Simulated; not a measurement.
# NiI2 (R-3m): other levels of theory at one geometry, part 2 of 2

Task: rerun one cell of NiI2 (R-3m) with changes to spin–orbit coupling, and weigh what each level gives against its time.

DFT at several levels, plane waves, PAW. The steps go on from the part before. The runs add the D3(BJ) dispersion term to the functional named.

### 3 PBE+U+SOC with U = 6.2 eV on Ni 3d, moments along [001]

The COD entry's cell or inner coordinates are ideal or old and differ from later refinements, so a difference from it is no clean test against experiment.

File input.yaml:

```yaml
crystal:
  lattice:
    - [1.974013119, -1.1396970058, 13.1501281207]
    - [0.0, 2.2793940111, 13.1501281207]
    - [-1.974013119, -1.1396970058, 13.1501281207]
  atoms:
    - { symbol: Ni, position: [0.0, 0.0, 0.0], spin: 2.0, spin_axis: [0.0, 0.0, 1.0] }
    - { symbol: I, position: [0.1270281653, 0.1270281653, 0.1270281653] }
    - { symbol: I, position: [0.3729718809, 0.3729718809, 0.3729718809] }
    - { symbol: Ni, position: [0.5, 0.5, 0.5], spin: 2.0, spin_axis: [0.0, 0.0, -1.0] }
    - { symbol: I, position: [0.6270281191, 0.6270281191, 0.6270281191] }
    - { symbol: I, position: [0.8729718347, 0.8729718347, 0.8729718347] }
basis:
  ecutwfc: 420
  ecutrho_ratio: 4
kpoints:
  mp_grid: { grid: [8, 8, 8] }
hamiltonian:
  xc: pbe
  hubbard: { sites: [{ species: Ni, l: d, u_eff: 6.2 }] }
  dispersion: d3bj
scf:
  occupations: { method: gaussian, width: 0.05 }
  lower_state_search: "off"
output:
  forces: true
  stress: true
  eigenvalues: true
  populations: true
  hubbard: { sites: [{ species: Ni, l: d }] }
  dos: { projected: true, de: 0.02 }
magnetization:
  noncollinear: true
  spin_orbit: true
checkpoint:
  read: start.run
  write: ck
  compress: false
  write_wavefunctions: false
  write_every: 100000
```

start.run holds the state that an earlier run reached from these same starting moments.

Launch:

```sh
dft run input.yaml --threads 4 --pin off --max-ram 10240MiB --backend cpu --events-out ev --progress --plain --runs-dir out
```

Output:

```text
Warning: the atoms were moved onto the symmetric positions of the space group found under crystal.symmetry.tolerance 1.0e-5 (fractional; no operation is sought that the atoms, as they stand in a round, miss by more than twice it, and no atom is moved by as much as it), and the run uses the moved positions. Before a round's move an operation carried an atom to 1.82e-6 Å from where it should land, the largest such distance. Atom 1 (counting from 0) moved farthest, by 9.11e-7 Å; the longest move in fractions of the cell, of whichever atom, is 4.0e-3 of the tolerance, in 1 round. To run the atoms as typed, lower crystal.symmetry.tolerance until the operations that they miss are no longer found, or set crystal.symmetry.detect: false (a key that needs symmetry detection or time reversal refuses this as the deck is read). The positions used, in the order of the run's atom list: position: [0.0, 0.0, 0.0]; position: [0.1270281422, 0.1270281422, 0.1270281422]; position: [0.3729718578, 0.3729718578, 0.3729718578]; position: [0.5, 0.5, 0.5]; position: [0.6270281422, 0.6270281422, 0.6270281422]; position: [0.8729718578, 0.8729718578, 0.8729718578]; The lattice was moved too: crystal.lattice keeps the space group found at crystal.symmetry.tolerance 1.0e-5 only nearly: the operation that it misses by the most changes a squared length by the fraction 2.33e-11. The run uses the lattice that is a stretch of the typed one, with no rotation, onto the one that keeps every operation to a double's rounding (on a very oblique basis the stretch itself rounds by more); the deck's lattice vector that moved farthest moved by 8.97e-11 Å. To run the lattice as typed, set crystal.symmetry.detect: false, as for the atoms. crystal.lattice made exact, in Å and degrees: [[1.9740131189955235, -1.1396970057192517, 13.150128120692777], [0.0, 2.279394011188502, 13.150128120714445], [-1.9740131189955235, -1.1396970057192517, 13.150128120692777]]. Pasted over the deck's crystal.lattice, beside positions in fractional coordinates, it runs the same cell (given as lengths and angles, that cell in the form's own orientation, a rigid turn of the misfit's size from the one run here, for which a checkpoint.post_process_only pass over this run's state can be refused: where this run relaxes nothing, give such a pass this deck's own crystal.lattice, as typed; behind a relaxation, as crystal.lattice, the state's own cell, identity.cell in its checkpoint.json), and a matrix so pasted ends this notice, except on a very skew basis of the lattice, where the rounding of the pasted numbers themselves can read as a misfit: the cell is then moved again, and that move is told again. The lattice as run is in this notice's lattice.as_run_ang field (Run.prep()["deck_notices"] in Python, the deck_notice line of an events file, deck_notices of dft run --dry-run=json, or deck_notices in record.json in the deck's checkpoint.write directory).
Warning: output.stress: scf.convergence.dr2_threshold = 1e-7 eV (the SCF's general default) is looser than the 6e-10 eV advised for a printed stress (1e-10 eV for each atom of the cell: 6). What an SCF threshold leaves in a stress goes as its square root, and in the free energy as the threshold itself, and one threshold admits the most on a small cell: of the crystals measured, under no hybrid functional and no lock of the moments, on runs that ended without the residual-converged pass, on stresses that held no estimate of that error, the worst erred by over 100 MPa in a component at 1e-7 eV an atom and by under 5 at 1e-10. Set scf.convergence.dr2_threshold to 6e-10 eV or tighter. The threshold is an SCF's pass mark: one that does not reach it within its budget of iterations ends unconverged, or closes short of it on a stop that the run arms, and scf.convergence.dr2_threshold's page says what that costs each kind of run
Warning: RAYON_NUM_THREADS=4 ignored (pool sized by the plan → 4); use --threads N
basis.fft_grid_basis auto: the FFT boxes are laid along the combinations [[1, 0, -1], [0, 1, -1], [0, 0, 1]] of the cell's own vectors, 3.948, 3.948 and 13.346 Å long. The dense box has 27×27×90 points. Along the cell's own vectors, as sized, it would have 90×90×90, 11.11 times as many. Of the 12 symmetry operations that the crystal satisfies within crystal.symmetry.tolerance (time reversal apart; of a slab, those that keep its plane) the dense box along the cell's own vectors carries 12, and the one as laid loses 10 of those. basis.fft_grid_basis: typed keeps the cell's own vectors: state it where this run's energies or levels are differenced outside the engine with another run's, or held beside a run that keeps those vectors.
Ni: projections on atomic orbitals take those of the free atom [Ne] 3s2 3p6 3d8 4s2, of charge +0.00 (hamiltonian.pseudopotentials.projection_atoms); the dataset's partial waves leave at most 2.0e-9 of an orbital's norm unspanned inside its sphere
I: projections on atomic orbitals take those of the free atom [Kr] 4d10 5s2 5p5, of charge +0.00 (hamiltonian.pseudopotentials.projection_atoms); the dataset's partial waves leave at most 1.7e-7 of an orbital's norm unspanned inside its sphere
Engine: dft, x86_64-unknown-linux-gnu
Pseudopotentials: kind: paw_fr
Pseudopotential: Ni, paw_fr, valence charge 18, recommended cutoff 420 eV (normal), Ni.paw#standard-fr
Pseudopotential: I, paw_fr, valence charge 17, recommended cutoff 420 eV (normal), I.paw#standard-fr
Functional definition: PBE
  parameter kappa = 0.804
  parameter beta = 0.06672455060314922
  exchange = pbe_x(kappa = kappa, mu = beta*pi^2/3)
  correlation = pbe_c(beta = beta)
Crystal: 6 atoms, lattice volume = 177.509 Å³
Basis set: ecut = 420 eV, 3505 PW (Γ), FFT grids on a1−a3, a2−a3, a3, exchange–correlation on 54×54×180 points (8 copies of the dense FFT grid, shifted against one another)
Bands: 126, of which v1, the nominal top of the filled ones, is band 104 counted from 1 (103 counted from 0)
Symmetry: 12 space group operations + 12 with time reversal
Magnetic group: BNS 167.108 (UNI 1338), of the structure as read, at distance tolerance 5.6e-5 Å
k-points: 65 of 512
Projection manifold: j_resolved (fully-relativistic pseudo-atomic orbitals)
Non-local potential: Ni, projectors of the file, l = 0: 3, l = 1: 4, l = 2: 6, l = 3: 2
Non-local potential: I, projectors of the file, l = 0: 2, l = 1: 4, l = 2: 4, l = 3: 4
PAW form: soft (Blöchl's): semilocal exchange-correlation on the pseudo side does not see the compensation charge
PAW one-centre angular grid: Ni, 590 points (default); XC on 64 Gauss nodes
PAW one-centre angular grid: I, 590 points (default); XC on 96 Gauss nodes
Initial density: read from a saved state, or passed on in memory by an earlier SCF of this step, an earlier step, the calling program or the single point that the run made first
Stability of the state it starts from, as read at its close in the noncollinear treatment: not read negative (Ritz values of 1 − χ₀K, real part plus size of imaginary part, from 0.17 to 0.18, by its mixing steps under the symmetry group of the SCF that read it)
Starting moments: Σ|m| = 4 μB on 2 of 6 sites; this step starts from the density that it was given
Initial wavefunctions: pseudopotential atomic-orbital guess
Functional: x = pbe(κ = 0.804, μ = 0.2195149727645171), c = pbe(β = 0.06672455060314922)
iter 1 solved again at ethr=6.44e-7 eV; its pass at ethr=3.10e-3 eV (dr2=6.70e-4 eV) is discarded
SCF iter   1: F=—  HF=-41743.569029 eV  |F-HF|=—  |Δ(HF+E_count)|=         —  Δρ=3.65e-4  dr2=2.92e-4  dr2_m=2.12e-5  ethr=6.44e-7  |M|=1.97e-15 ∫|m|=4.00e0 μB  |m|>n=0.0e0 m-floor=0.0e0 τ_xc=1.1e-2 mc-row=0.0e0  β_m=0.30  ⟨swp⟩=4.5  Hψ=66060  notcnv=0  defer=3
preconditioner: auto → Resta (q_TF=auto, 2.496 Å⁻¹)  ε∞=4.5  [insulator: Δε(μ)=1.066 eV  Ē_g=10.269 eV  σ=0.050 eV  W_gap=1.00  n_scr=52 (ndim 8)  ℏωp=19.3 eV  f_vac=0.101  D(μ)=0.00/eV (n_scr^D=0)  ε∞_Penn≈4.5]
spin=Noncollinear: Resta preconditioning applied to the charge; magnetization (m_x, m_y, m_z) channels mix plain (no charge-response kernel on spin).
SCF iter   2: F=—  HF=-41743.569033 eV  |F-HF|=—  |Δ(HF+E_count)|=   3.76e-6  Δρ=2.94e-4  dr2=1.66e-4  dr2_m=2.13e-5  ethr=2.81e-7  |M|=1.14e-15 ∫|m|=4.00e0 μB  |m|>n=0.0e0 m-floor=0.0e0 τ_xc=1.1e-2 mc-row=0.0e0  β_m=0.59  ⟨swp⟩=1.0  Hψ=8209  notcnv=0  defer=2
SCF iter   3: F=—  HF=-41743.569094 eV  |F-HF|=—  |Δ(HF+E_count)|=   6.09e-5  Δρ=1.84e-4  dr2=3.17e-5  dr2_m=2.46e-6  ethr=1.60e-7  |M|=1.42e-15 ∫|m|=4.00e0 μB  |m|>n=0.0e0 m-floor=0.0e0 τ_xc=1.1e-2 mc-row=0.0e0  β_m=0.62  ⟨swp⟩=2.0  Hψ=14672  notcnv=0  defer=2
SCF iter   4: F=—  HF=-41743.569139 eV  |F-HF|=—  |Δ(HF+E_count)|=   4.55e-5  Δρ=1.97e-4  dr2=6.80e-5  dr2_m=8.55e-6  ethr=3.05e-8  |M|=2.16e-15 ∫|m|=4.00e0 μB  |m|>n=0.0e0 m-floor=0.0e0 τ_xc=1.1e-2 mc-row=0.0e0  β_m=0.58  ⟨swp⟩=2.0  Hψ=14948  notcnv=0  defer=2
SCF iter   5: F=—  HF=-41743.569137 eV  |F-HF|=—  |Δ(HF+E_count)|=   2.26e-6  Δρ=3.52e-5  dr2=1.26e-6  dr2_m=7.50e-7  ethr=3.05e-8  |M|=2.07e-15 ∫|m|=4.00e0 μB  |m|>n=0.0e0 m-floor=0.0e0 τ_xc=1.1e-2 mc-row=0.0e0  β_m=0.79  ⟨swp⟩=2.0  Hψ=10904  notcnv=0  defer=2
SCF iter   6: F=—  HF=-41743.569141 eV  |F-HF|=—  |Δ(HF+E_count)|=   3.82e-6  Δρ=4.28e-5  dr2=2.16e-6  dr2_m=5.40e-7  ethr=1.21e-9  |M|=1.07e-15 ∫|m|=4.00e0 μB  |m|>n=0.0e0 m-floor=0.0e0 τ_xc=1.1e-2 mc-row=0.0e0  β_m=0.79  ⟨swp⟩=2.7  Hψ=14922  notcnv=0  defer=2
SCF iter   7: F=—  HF=-41743.569143 eV  |F-HF|=—  |Δ(HF+E_count)|=   2.00e-6  Δρ=1.10e-5  dr2=4.82e-8  dr2_m=1.05e-7  ethr=9.62e-11  |M|=8.84e-16 ∫|m|=4.00e0 μB  |m|>n=0.0e0 m-floor=0.0e0 τ_xc=1.1e-2 mc-row=0.0e0  β_m=0.90  ⟨swp⟩=5.9  Hψ=43832  notcnv=0
SCF iter   8: F=—  HF=-41743.569144 eV  |F-HF|=—  |Δ(HF+E_count)|=   7.08e-7  Δρ=1.31e-5  dr2=2.28e-7  dr2_m=5.43e-8  ethr=4.63e-11  |M|=1.56e-15 ∫|m|=4.00e0 μB  |m|>n=0.0e0 m-floor=0.0e0 τ_xc=1.1e-2 mc-row=0.0e0  β_m=0.95  ⟨swp⟩=5.1  Hψ=33503  notcnv=0
SCF iter   9: F=-41743.569144 eV  HF=-41743.569144 eV  |F-HF|=1.96e-8  |Δ(HF+E_count)|=   2.39e-7  Δρ=3.99e-6  dr2=1.57e-8  dr2_m=1.26e-8  ethr=4.63e-11  |M|=1.46e-15 ∫|m|=4.00e0 μB  |m|>n=0.0e0 m-floor=0.0e0 τ_xc=1.1e-2 mc-row=0.0e0  ⟨swp⟩=2.2  Hψ=30240  notcnv=0
SCF 1 converged in 9 iterations: F = -41743.569144 eV  dr2 = 1.57e-8
SCF converged after 9 iterations
Magnetization: |M| = 0.0000 μB,  M = (+0.0000, -0.0000, +0.0000) μB
Absolute magnetization: 4.0013 μB (∫|m|, with the PAW one-centre terms)
  site 0: m = (-0.0000, -0.0000, +1.5150) μB, |m| = 1.5150 μB  (R = 1.14 Å)
  site 1: m = (+0.0000, +0.0000, -0.1373) μB, |m| = 0.1373 μB  (R = 1.14 Å)
  site 2: m = (-0.0000, -0.0000, +0.1373) μB, |m| = 0.1373 μB  (R = 1.14 Å)
  site 3: m = (+0.0000, +0.0000, -1.5150) μB, |m| = 1.5150 μB  (R = 1.14 Å)
  site 4: m = (+0.0000, -0.0000, +0.1373) μB, |m| = 0.1373 μB  (R = 1.14 Å)
  site 5: m = (+0.0000, +0.0000, -0.1373) μB, |m| = 0.1373 μB  (R = 1.14 Å)
Free energy (F): -41743.569144 eV
Harris-Foulkes:  -41743.569144 eV  (|F-HF|=1.96e-8)
Internal energy: -41743.569144 eV  (E = F + TS)
E sigma→0 (E₀):  -41743.569144 eV
Fermi energy:    8.458365 eV
--- Per-component energies (eV) ---
  E_band       = -2402.557928
  E_kinetic    = 1309.432118
  E_local      = -18706.349825  (includes V_loc(G=0)·N_el)
  E_nonlocal   = 923.867306
  E_hartree    = 8786.220114
  E_xc         = -676.794060
  E_vxc        = -725.953441  (∫ρ·V_xc dr)
  E_hubbard    = 2.544839  (on-site DFT+U / exact-exchange correction)
  E_vhub       = -47.492467  (the Hubbard potential's part of the band-sum identity)
  E_paw        = -22545.684091  (= ΣΔE_a)
  E_vpaw       = -2728.492067  (= ΣTr[D̂ρ^β])
  E_aug_tail   = 0.000957  (compensation charges beyond the density's cutoff)
  E_ewald      = -10834.734454
  E_disp       = -2.072049  (pairwise vdW)
  E_smearing   = -0.000000  (= −TS)
  E_closure    = 0.000000  (closes the sum)
  Σ components = -41743.569144   (vs F -41743.569144, Δ=0.00e0)
--- Hubbard shell moments (per corrected site; Tr N, ν in electrons; μ in μ_B) ---
  shell 0: Tr N=8.4810  μ_S=(-0.0000, -0.0000, +1.4877)  μ_L=(-0.0000, -0.0000, +0.1118)  μ=(-0.0000, -0.0000, +1.5995)  ν=0.0529 along (-0.000, -0.000, +1.000)
  shell 1: Tr N=8.4810  μ_S=(+0.0000, +0.0000, -1.4877)  μ_L=(+0.0000, +0.0000, -0.1118)  μ=(+0.0000, +0.0000, -1.5995)  ν=0.0529 along (+0.000, +0.000, -1.000)
--- Forces (eV/Å), atoms counted from 1 ---
  atom   1  Ni    -0.00000000    -0.00000000     0.00000000
  atom   2  I     -0.00000000     0.00000000    -0.00610489
  atom   3  I     -0.00000000    -0.00000000     0.00610489
  atom   4  Ni    -0.00000000    -0.00000000     0.00000000
  atom   5  I      0.00000000     0.00000000    -0.00610489
  atom   6  I      0.00000000    -0.00000000     0.00610489
  max |Σ_I F_I| component: 8.67e-19 eV/Å
--- Stress (GPa, compression-positive) ---
        0.116430       0.000000       0.000000
        0.000000       0.116430       0.000000
        0.000000       0.000000      -0.000369
  P = ⅓ Tr σ = 0.0775 GPa (0.775 kbar)
--- Band table (eV; the first three rows and the last of 65) ---
  k-point 0: bands = ["-97.0730", "-97.0730", "-95.1849", "-95.1849", "-58.5589", "-58.5589", "-58.1009", "-58.1009", "-56.7245", "-56.7245", "-55.7434", "-55.7434", "-55.2657", "-55.2657", "-54.8942", "-54.8942", "-37.7119", "-37.7119", "-37.7115", "-37.7115", "-37.6929", "-37.6929", "-37.6926", "-37.6926", "-37.6889", "-37.6889", "-37.6879", "-37.6879", "-37.6836", "-37.6836", "-37.6828", "-37.6828", "-36.0102", "-36.0102", "-36.0100", "-36.0100", "-35.9888", "-35.9888", "-35.9875", "-35.9875", "-35.9789", "-35.9789", "-35.9787", "-35.9787", "-35.9760", "-35.9760", "-35.9750", "-35.9750", "-35.9722", "-35.9722", "-35.9711", "-35.9711", "-35.9701", "-35.9701", "-35.9691", "-35.9691", "-5.4720", "-5.4720", "-5.2367", "-5.2367", "-4.6962", "-4.6962", "-4.3798", "-4.3798", "0.8050", "0.8050", "0.8218", "0.8218", "1.6528", "1.6528", "1.9391", "1.9391", "1.9960", "1.9960", "2.3430", "2.3430", "2.7556", "2.7556", "2.8571", "2.8571", "3.5814", "3.5814", "4.5052", "4.5052", "5.4052", "5.4052", "6.0029", "6.0029", "6.5377", "6.5377", "6.5951", "6.5951", "6.9786", "6.9786", "7.1559", "7.1559", "7.5797", "7.5797", "7.7906", "7.7906", "7.7960", "7.7960", "7.8908", "7.8908", "9.2707", "9.2707", "9.7356", "9.7356", "11.4843", "11.4843", "12.3427", "12.3427", "12.6211", "12.6211", "12.6808", "12.6808", "14.0900", "14.0900", "14.1538", "14.1538", "14.3321", "14.3321", "14.4147", "14.4147", "16.0732", "16.0732"]
[... 3 lines left out ...]
Occupation matrices written to <dir>
--- Löwdin populations: 6 sites ---
  site symbol       q [e]
     0     Ni     17.1688
     1      I     17.3046
     2      I     17.3046
     3     Ni     17.1688
     4      I     17.3046
     5      I     17.3046
  spilling = 0.004271 (of n_electrons = 104.000000)
--- Occupation matrices: 2 shells (run DFT+U table (all-electron-ortho-atomic); ε = 1.13e-2) ---
  Ni0 d_3D: site group D3d (-3m)
  Ni0 d_3D spinor Tr n = 8.4810  λ = 0.233 0.279 0.994 0.994 0.995 0.997 0.997 0.997 0.998 0.998  [xz 0.35 (Eg 1.00) E3/2g(1.00) | xz 0.32 (Eg 1.00) E1/2g(1.00) | 8× z2 0.25 (T2g 0.75) E1/2g(0.62)]
  Ni3 d_3D: site group D3d (-3m)
  Ni3 d_3D spinor Tr n = 8.4810  λ = 0.233 0.279 0.994 0.994 0.995 0.997 0.997 0.997 0.998 0.998  [xz 0.35 (Eg 1.00) E3/2g(1.00) | xz 0.32 (Eg 1.00) E1/2g(1.00) | 8× z2 0.25 (T2g 0.75) E1/2g(0.62)]
  Tr n, λ and their labels are of the run-group-symmetrised matrices; stabiliser: 24 of 48 elements of G0×{1,Θ} (closed), max defect 5.0e-15 at τ = 2.4e-3
```

It took 2.8 min on 4 threads of AMD EPYC 7B13 (Zen 3), shared host; peak memory 4.1 GiB.

Read off: volume 29.585 Å³/atom, pressure 0.08 GPa, mesh gap 1.07 eV, moments in the atoms' spheres Ni 1.51, -1.51; I -0.14, 0.14 μB.

States per cell in windows of 1 eV (zero at the valence-band top), total and by projection:

| from | to | total | I 5p | Ni 3d | Ni 4s |
| --- | --- | --- | --- | --- | --- |
| -7 | -6 | 4.56 | 0.34 | 4.09 | 0.03 |
| -6 | -5 | 9.04 | 0.81 | 8.05 | 0.11 |
| -5 | -4 | 4.40 | 2.58 | 1.00 | 0.66 |
| -4 | -3 | 3.45 | 2.83 | 0.38 | 0.12 |
| -3 | -2 | 6.28 | 5.61 | 0.44 | 0.07 |
| -2 | -1 | 6.63 | 5.75 | 0.71 | 0.04 |
| -1 | 0 | 3.55 | 3.26 | 0.23 | 0.01 |
| 0 | 1 | 0.00 | 0.00 | 0.00 | 0.00 |
| 1 | 2 | 4.00 | 1.02 | 2.87 | 0.01 |
| 2 | 3 | 0.33 | 0.08 | 0.00 | 0.18 |
| 3 | 4 | 2.39 | 0.64 | 0.01 | 1.20 |
| 4 | 5 | 1.44 | 0.32 | 0.01 | 0.59 |

The projection uses the shells of the potentials' files: it has no valence p orbitals on Ni, so such weight is missing from the shares.

The shells' filling, with natural orbitals sorted by occupation:

| shell | channel | electrons | over 0.8 | 0.2 to 0.8 | under 0.2 |
| --- | --- | --- | --- | --- | --- |
| Ni 3d (atom 1) | both spins | 8.48 | 8 | 2 | 0 |

On the Ni 3d shell the spin moment is 1.49 μB and the orbital moment 0.11 μB, parallel to it (projected on atomic orbitals, along the moments' axis).

### 4 The ladder

What follows sums up all 2 parts.

| level | mesh | gap on the mesh (eV) | pressure (GPa) | largest spin moment (μB) | time |
| --- | --- | --- | --- | --- | --- |
| PBE+U with U = 6.2 eV on Ni 3d | 8×8×8 | 1.44 | 0.0 | 1.53 | 1.8 min* |
| PBE+U+SOC with U = 6.2 eV on Ni 3d, moments along [001] | 8×8×8 | 1.07 | 0.1 | 1.51 | 3.8 min* |

Times are on 4 threads of AMD EPYC 7B13 (Zen 3), shared host, seeding runs included; some runs start from a saved state, which makes them quicker. * Includes bands or densities of states.

The pressure runs from 0.0 GPa (PBE+U with U = 6.2 eV on Ni 3d) to 0.1 GPa (PBE+U+SOC with U = 6.2 eV on Ni 3d, moments along [001]); a negative pressure means that level wants a smaller cell, a positive one a larger cell. The gap is widest with PBE+U with U = 6.2 eV on Ni 3d (1.44 eV) and narrowest with PBE+U+SOC with U = 6.2 eV on Ni 3d, moments along [001] (1.07 eV). Spin–orbit coupling alone moves the gap by -0.37 eV. Runs that start from the base's state can stay on it, so another U may have a lower state that wasn't reached. Total energies of different levels have different zeros and can't be compared.
